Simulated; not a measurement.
# AlRu: biaxial against axial strain, part 3 of 3

Aim: for AlRu, strain the cell in the xy plane and along z independently.

DFT PBEsol, scalar-relativistic, plane waves, PAW. Earlier steps stand in the parts before.

## 24. p = -0.015, q = -0.015

The input, input.yaml:

```yaml
crystal:
  lattice:
    - [2.946726, 0.0, 0.0]
    - [0.0, 2.946726, 0.0]
    - [0.0, 0.0, 2.946726]
  atoms:
    - { symbol: Al, position: [0.0, 0.0, 0.0] }
    - { symbol: Ru, position: [0.5, 0.5, 0.5] }
basis:
  ecutwfc: 420
kpoints:
  mp_grid: { grid: [16, 16, 16] }
hamiltonian:
  xc: pbesol
scf:
  occupations: { method: gaussian, width: 0.15 }
output:
  forces: true
  stress: true
  eigenvalues: true
```

The run is started by

```console
dft run input.yaml --threads 1 --pin off --max-ram 2560MiB --backend cpu --events-out ev --progress --plain --runs-dir out
```

The program printed, shortened:

```text
[...]
SCF converged after 6 iterations
Free energy (F): -6342.296968 eV
[...]
E sigma→0 (E₀):  -6342.287973 eV
Entropy (-TS):   -0.017989 eV (-8.995 meV/atom)
Fermi energy:    16.911585 eV
[...]
--- Forces (eV/Å), atoms counted from 1 ---
  atom   1  Al    -0.00000000    -0.00000000    -0.00000000
  atom   2  Ru     0.00000000    -0.00000000    -0.00000000
[...]
--- Stress (GPa, compression-positive) ---
        7.048354      -0.000000      -0.000000
       -0.000000       7.048354       0.000000
        0.000000       0.000000       7.048354
  P = ⅓ Tr σ = 7.0484 GPa (70.484 kbar)
--- Band table (eV; the first three rows and the last of 165) ---
  k-point 0: bands = ["-54.8477", "-24.8153", "-24.8153", "-24.8153", "6.9540", "13.0458", "13.0458", "17.0976", "17.0976", "17.0976", "23.1812", "23.1812", "23.1812", "28.1164"]
[...]
```

Run time: 6.2 s. Hardware: 1 thread of Intel Xeon at 2.50GHz (Skylake/Cascade Lake), shared host; peak memory 0.35 GiB.

## 25. Point p = -0.015, q = 0.015

input.yaml, as its differences from that of step 24:

```diff
@@ -4,3 +4,3 @@
     - [0.0, 2.946726, 0.0]
-    - [0.0, 0.0, 2.946726]
+    - [0.0, 0.0, 3.036474]
   atoms:
```

The run is started by

```console
dft run input.yaml --threads 1 --pin off --max-ram 2560MiB --backend cpu --events-out ev --progress --plain --runs-dir out
```

The program printed, shortened:

```text
[...]
SCF converged after 6 iterations
Free energy (F): -6342.305145 eV
[...]
E sigma→0 (E₀):  -6342.295858 eV
Entropy (-TS):   -0.018573 eV (-9.287 meV/atom)
Fermi energy:    16.314098 eV
[...]
--- Forces (eV/Å), atoms counted from 1 ---
  atom   1  Al     0.00000000    -0.00000000     0.00000000
  atom   2  Ru     0.00000000    -0.00000000     0.00000000
[...]
--- Stress (GPa, compression-positive) ---
        1.833588       0.000000       0.000000
        0.000000       1.833588       0.000000
        0.000000       0.000000      -3.314532
  P = ⅓ Tr σ = 0.1175 GPa (1.175 kbar)
--- Band table (eV; the first three rows and the last of 405) ---
  k-point 0: bands = ["-55.4348", "-25.4281", "-25.3917", "-25.3917", "6.5289", "12.6048", "12.6215", "16.4300", "16.4300", "16.6189", "21.8270", "22.7419", "22.7419", "27.2680"]
[...]
```

Run time: 12 s. Hardware: 1 thread of Intel Xeon at 2.50GHz (Skylake/Cascade Lake), shared host; peak memory 0.43 GiB.

## 26. Point p = 0.015, q = -0.015

input.yaml, as its differences from that of step 25:

```diff
@@ -2,5 +2,5 @@
   lattice:
-    - [2.946726, 0.0, 0.0]
-    - [0.0, 2.946726, 0.0]
-    - [0.0, 0.0, 3.036474]
+    - [3.036474, 0.0, 0.0]
+    - [0.0, 3.036474, 0.0]
+    - [0.0, 0.0, 2.946726]
   atoms:
```

The run is started by

```console
dft run input.yaml --threads 1 --pin off --max-ram 2560MiB --backend cpu --events-out ev --progress --plain --runs-dir out
```

The program printed, shortened:

```text
[...]
SCF converged after 6 iterations
Free energy (F): -6342.289548 eV
[...]
E sigma→0 (E₀):  -6342.279912 eV
Entropy (-TS):   -0.019272 eV (-9.636 meV/atom)
Fermi energy:    15.729740 eV
[...]
--- Forces (eV/Å), atoms counted from 1 ---
  atom   1  Al    -0.00000000     0.00000000     0.00000000
  atom   2  Ru     0.00000000     0.00000000     0.00000000
[...]
--- Stress (GPa, compression-positive) ---
       -7.711172       0.000000       0.000000
        0.000000      -7.711172       0.000000
        0.000000       0.000000      -2.712658
  P = ⅓ Tr σ = -6.0450 GPa (-60.450 kbar)
--- Band table (eV; the first three rows and the last of 405) ---
  k-point 0: bands = ["-56.0079", "-25.9904", "-25.9904", "-25.9558", "6.1200", "12.1886", "12.1955", "15.7708", "15.9628", "15.9628", "21.4010", "21.4010", "22.3210", "26.4777"]
[...]
```

It took 13 s on 1 thread of Intel Xeon at 2.50GHz (Skylake/Cascade Lake), shared host; peak memory 0.43 GiB.

## 27. Point p = 0.015, q = 0.015

input.yaml, as its differences from that of step 26:

```diff
@@ -4,3 +4,3 @@
     - [0.0, 3.036474, 0.0]
-    - [0.0, 0.0, 2.946726]
+    - [0.0, 0.0, 3.036474]
   atoms:
```

The run is started by

```console
dft run input.yaml --threads 1 --pin off --max-ram 2560MiB --backend cpu --events-out ev --progress --plain --runs-dir out
```

The program printed, shortened:

```text
[...]
SCF converged after 6 iterations
Free energy (F): -6342.251956 eV
[...]
E sigma→0 (E₀):  -6342.241834 eV
Entropy (-TS):   -0.020244 eV (-10.122 meV/atom)
Fermi energy:    15.155882 eV
[...]
--- Forces (eV/Å), atoms counted from 1 ---
  atom   1  Al    -0.00000000     0.00000000    -0.00000000
  atom   2  Ru     0.00000000    -0.00000000    -0.00000000
[...]
--- Stress (GPa, compression-positive) ---
      -11.513297      -0.000000       0.000000
       -0.000000     -11.513297       0.000000
       -0.000000       0.000000     -11.513297
  P = ⅓ Tr σ = -11.5133 GPa (-115.133 kbar)
--- Band table (eV; the first three rows and the last of 165) ---
  k-point 0: bands = ["-56.5662", "-26.5398", "-26.5398", "-26.5398", "5.7266", "11.7833", "11.7833", "15.3160", "15.3160", "15.3160", "20.9930", "20.9930", "20.9930", "25.8339"]
[...]
```

It took 5.8 s on 1 thread of Intel Xeon at 2.50GHz (Skylake/Cascade Lake), shared host; peak memory 0.36 GiB.

## 28. The scan collected

Energy above the undisturbed cell in meV/atom; points alike by symmetry are filled in, and a dash was not computed:

```csv
p \ q,-0.030,-0.015,0.000,0.015,0.030
-0.030,53.5,34.2,22.2,16.9,17.6
-0.015,18.5,6.3,1.1,2.2,9.0
0.000,4.8,-1.0,0.0,6.9,19.2
0.015,9.8,10.0,16.6,28.8,46.1
0.030,31.5,37.0,48.7,65.7,87.6
```

Pressure in GPa:

| p \ q | -0.030 | -0.015 | 0.000 | 0.015 | 0.030 |
| --- | --- | --- | --- | --- | --- |
| -0.030 | 19.7 | 15.3 | 11.2 | 7.5 | 4.0 |
| -0.015 | 11.0 | 7.0 | 3.4 | 0.1 | -2.9 |
| 0.000 | 3.6 | 0.0 | -3.2 | -6.2 | -8.8 |
| 0.015 | -2.9 | -6.0 | -8.9 | -11.5 | -13.9 |
| 0.030 | -8.4 | -11.2 | -13.8 | -16.1 | -18.1 |

## 29. Outcome

This closing draws on all 3 parts.

| quantity | value |
| --- | --- |
| highest point | 87.6 meV/atom at (p, q) = (0.030, 0.030) |
| lowest point away from the origin | -1.0 meV/atom at (0.000, -0.015) |

Of the points run, the lowest is (0.000, -0.015), 1.0 meV/atom below the undisturbed cell, which was taken as given and not relaxed at this level. At |p| = |q| = 0.030, points where p and q have the same sign cost 70.5 meV/atom on average, those of opposite sign 24.5: stretching in the plane is cheaper with a contraction along z.
